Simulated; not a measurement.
# TaN: a two-dimensional strain map, part 2 of 2

This session takes TaN and sets out to strain the cell in the xy plane and along z independently.

DFT r2SCAN, scalar-relativistic, plane waves, PAW. Earlier steps stand in the parts before.

### Step 9. p = 0.080, q = -0.080

Contents of input.yaml:

```yaml
crystal:
  lattice:
    - [5.6584269923, 0.0, 0.0]
    - [-2.8292134962, 4.9003415208, 0.0]
    - [0.0, 0.0, 2.6723949174]
  atoms:
    - { symbol: Ta, position: [0.0, 0.0, 0.0] }
    - { symbol: Ta, position: [0.3333333333, 0.6666666667, 0.5] }
    - { symbol: Ta, position: [0.6666666667, 0.3333333333, 0.5] }
    - { symbol: "N", position: [0.5, 0.0, 0.0] }
    - { symbol: "N", position: [0.5, 0.5, 0.0] }
    - { symbol: "N", position: [0.0, 0.5, 0.0] }
basis:
  ecutwfc: 500
kpoints:
  mp_grid: { grid: [12, 12, 16] }
hamiltonian:
  xc: r2scan
scf:
  occupations: { method: gaussian, width: 0.15 }
output:
  forces: true
  stress: true
  eigenvalues: true
```

Started as:

```bash
dft run input.yaml --threads 2 --pin off --max-ram 5120MiB --backend cpu --events-out ev --progress --plain --runs-dir out
```

What it wrote, cut to the lines that bear on the results:

```text
Warning: RAYON_NUM_THREADS=2 ignored (pool sized by the plan → 2); use --threads N
[...]
Pseudopotentials: kind: paw
Pseudopotential: Ta, paw, valence charge 13, recommended cutoff 500 eV (meta_gga), Ta.paw
Pseudopotential: N, paw, valence charge 5, recommended cutoff 500 eV (meta_gga), N.paw
Functional definition: r2SCAN
[...]
Crystal: 6 atoms, lattice volume = 74.101 Å³
Basis set: ecut = 500 eV, 1899 PW (Γ), exchange–correlation on 180×180×80 points (64 copies of the dense FFT grid, shifted against one another)
Bands: 33, of which v1, the nominal top of the filled ones, is band 27 counted from 1 (26 counted from 0)
Symmetry: 24 space group operations
Space group: P6/mmm (ITA 191), of the structure as read, at distance tolerance 4.2e-5 Å
k-points: 171 of 2304
[...]
SCF iter   1: F=—  HF=-30990.748294 eV  |F-HF|=—  |Δ(HF+E_count)|=         —  Δρ=1.32e-2  dr2=1.28e-1  dr2_τ=4.27e-1  ethr=1.77e-3  ⟨swp⟩=5.3  Hψ=23082  notcnv=0
[...]
SCF iter   8: F=-30990.929852 eV  HF=-30990.929852 eV  |F-HF|=1.51e-8  |Δ(HF+E_count)|=   2.82e-8  Δρ=5.11e-6  dr2=2.97e-8  dr2_τ=1.52e-9  ethr=1.85e-10  ⟨swp⟩=9.5  Hψ=24086  notcnv=0
[...]
SCF converged after 8 iterations
Free energy (F): -30990.929852 eV
[...]
E sigma→0 (E₀):  -30990.925195 eV
Entropy (-TS):   -0.009314 eV (-1.552 meV/atom)
Fermi energy:    17.697533 eV
[...]
--- Forces (eV/Å), atoms counted from 1 ---
  atom   1  Ta     0.00000000    -0.00000000     0.00000000
  atom   2  Ta     0.00000000     0.00000000     0.00000000
  atom   3  Ta    -0.00000000    -0.00000000     0.00000000
  atom   4  N      0.00000000     0.00000000     0.00000000
  atom   5  N     -0.00000000     0.00000000     0.00000000
  atom   6  N     -0.00000000     0.00000000     0.00000000
[...]
--- Stress (GPa, compression-positive) ---
      -26.462394       0.000000       0.000000
        0.000000     -26.462394       0.000000
        0.000000       0.000000      41.866109
  P = ⅓ Tr σ = -3.6862 GPa (-36.862 kbar)
--- Band table (eV; the first three rows and the last of 171) ---
[...]
```

Wall time 52 s (2 threads of Intel Xeon at 2.50GHz (Skylake/Cascade Lake), shared host); peak memory 0.83 GiB.

### Step 10. p = 0.080, q = 0.000

Edit input.yaml of step 9 so:

```diff
@@ -4,3 +4,3 @@
     - [-2.8292134962, 4.9003415208, 0.0]
-    - [0.0, 0.0, 2.6723949174]
+    - [0.0, 0.0, 2.9047770841]
   atoms:
```

Started as:

```bash
dft run input.yaml --threads 2 --pin off --max-ram 5120MiB --backend cpu --events-out ev --progress --plain --runs-dir out
```

What it wrote, cut to the lines that bear on the results:

```text
Warning: RAYON_NUM_THREADS=2 ignored (pool sized by the plan → 2); use --threads N
[...]
[... 4 set-up lines as earlier in the session ...]
[...]
Crystal: 6 atoms, lattice volume = 80.544 Å³
Basis set: ecut = 500 eV, 2069 PW (Γ), exchange–correlation on 180×180×96 points (64 copies of the dense FFT grid, shifted against one another)
Bands: 33, of which v1, the nominal top of the filled ones, is band 27 counted from 1 (26 counted from 0)
[... 1 set-up line as earlier in the session ...]
Space group: P6/mmm (ITA 191), of the structure as read, at distance tolerance 4.3e-5 Å
k-points: 171 of 2304
[...]
SCF iter   1: F=—  HF=-30991.110768 eV  |F-HF|=—  |Δ(HF+E_count)|=         —  Δρ=1.27e-2  dr2=1.70e-1  dr2_τ=3.16e-1  ethr=1.77e-3  ⟨swp⟩=5.0  Hψ=22565  notcnv=0
[...]
SCF iter   8: F=-30991.231396 eV  HF=-30991.231396 eV  |F-HF|=6.96e-9  |Δ(HF+E_count)|=   8.10e-8  Δρ=3.53e-6  dr2=1.58e-8  dr2_τ=9.85e-10  ethr=1.85e-10  ⟨swp⟩=9.5  Hψ=23105  notcnv=0
[...]
SCF converged after 8 iterations
Free energy (F): -30991.231396 eV
[...]
E sigma→0 (E₀):  -30991.227203 eV
Entropy (-TS):   -0.008387 eV (-1.398 meV/atom)
Fermi energy:    16.126206 eV
[...]
--- Forces (eV/Å), atoms counted from 1 ---
  atom   1  Ta     0.00000000    -0.00000000    -0.00000000
  atom   2  Ta    -0.00000000    -0.00000000     0.00000000
  atom   3  Ta     0.00000000     0.00000000    -0.00000000
  atom   4  N      0.00000000     0.00000000    -0.00000000
  atom   5  N      0.00000000    -0.00000000    -0.00000000
  atom   6  N     -0.00000000     0.00000000     0.00000000
[...]
--- Stress (GPa, compression-positive) ---
      -35.108467       0.000000       0.000000
        0.000000     -35.108467       0.000000
        0.000000       0.000000     -21.446148
  P = ⅓ Tr σ = -30.5544 GPa (-305.544 kbar)
--- Band table (eV; the first three rows and the last of 171) ---
[...]
```

Run time: 53 s. Hardware: 2 threads of Intel Xeon at 2.50GHz (Skylake/Cascade Lake), shared host; peak memory 0.89 GiB.

### Step 11. At p = 0.080, q = 0.080

Edit input.yaml of step 10 so:

```diff
@@ -4,3 +4,3 @@
     - [-2.8292134962, 4.9003415208, 0.0]
-    - [0.0, 0.0, 2.9047770841]
+    - [0.0, 0.0, 3.1371592508]
   atoms:
```

Started as:

```bash
dft run input.yaml --threads 2 --pin off --max-ram 5120MiB --backend cpu --events-out ev --progress --plain --runs-dir out
```

What it wrote, cut to the lines that bear on the results:

```text
[...]
SCF converged after 8 iterations
Free energy (F): -30989.586039 eV
[...]
E sigma→0 (E₀):  -30989.580785 eV
Entropy (-TS):   -0.010507 eV (-1.751 meV/atom)
Fermi energy:    14.675653 eV
[...]
--- Forces (eV/Å), atoms counted from 1 ---
  atom   1  Ta    -0.00000000    -0.00000000    -0.00000000
  atom   2  Ta     0.00000000     0.00000000     0.00000000
  atom   3  Ta     0.00000000     0.00000000    -0.00000000
  atom   4  N      0.00000000     0.00000000     0.00000000
  atom   5  N      0.00000000     0.00000000    -0.00000000
  atom   6  N     -0.00000000     0.00000000    -0.00000000
[...]
--- Stress (GPa, compression-positive) ---
      -39.096032      -0.000000       0.000000
       -0.000000     -39.096032       0.000000
        0.000000       0.000000     -56.503066
  P = ⅓ Tr σ = -44.8984 GPa (-448.984 kbar)
--- Band table (eV; the first three rows and the last of 171) ---
[...]
```

Wall time 61 s (2 threads of Intel Xeon at 2.50GHz (Skylake/Cascade Lake), shared host); peak memory 0.91 GiB.

### Step 12. The scan collected

Energy above the undisturbed cell in meV/atom; points alike by symmetry are filled in, and a dash was not computed:

| p \ q | -0.080 | -0.040 | 0.000 | 0.040 | 0.080 |
| --- | --- | --- | --- | --- | --- |
| -0.080 | 864.9 | – | 343.8 | – | 254.1 |
| -0.040 | – | – | – | – | – |
| 0.000 | 223.9 | – | 0.0 | – | 147.4 |
| 0.040 | – | – | – | – | – |
| 0.080 | 290.6 | – | 240.4 | – | 514.6 |

Pressure in GPa:

```
 p \ q  -0.080  -0.040  0.000  0.040  0.080
-0.080   134.9       –   65.9      –   21.8
-0.040       –       –      –      –      –
 0.000    42.4       –    0.0      –  -25.0
 0.040       –       –      –      –      –
 0.080    -3.7       –  -30.6      –  -44.9
```

### Step 13. Results

What follows sums up all 2 parts.

| quantity | value |
| --- | --- |
| highest point | 864.9 meV/atom at (p, q) = (-0.080, -0.080) |
| lowest point away from the origin | 147.4 meV/atom at (0.000, 0.080) |

In words: No computed point lies below the origin. At |p| = |q| = 0.080, points where p and q have the same sign cost 689.8 meV/atom on average, those of opposite sign 272.4: stretching in the plane is cheaper with a contraction along z. The runs treat Ta without spin-orbit coupling.
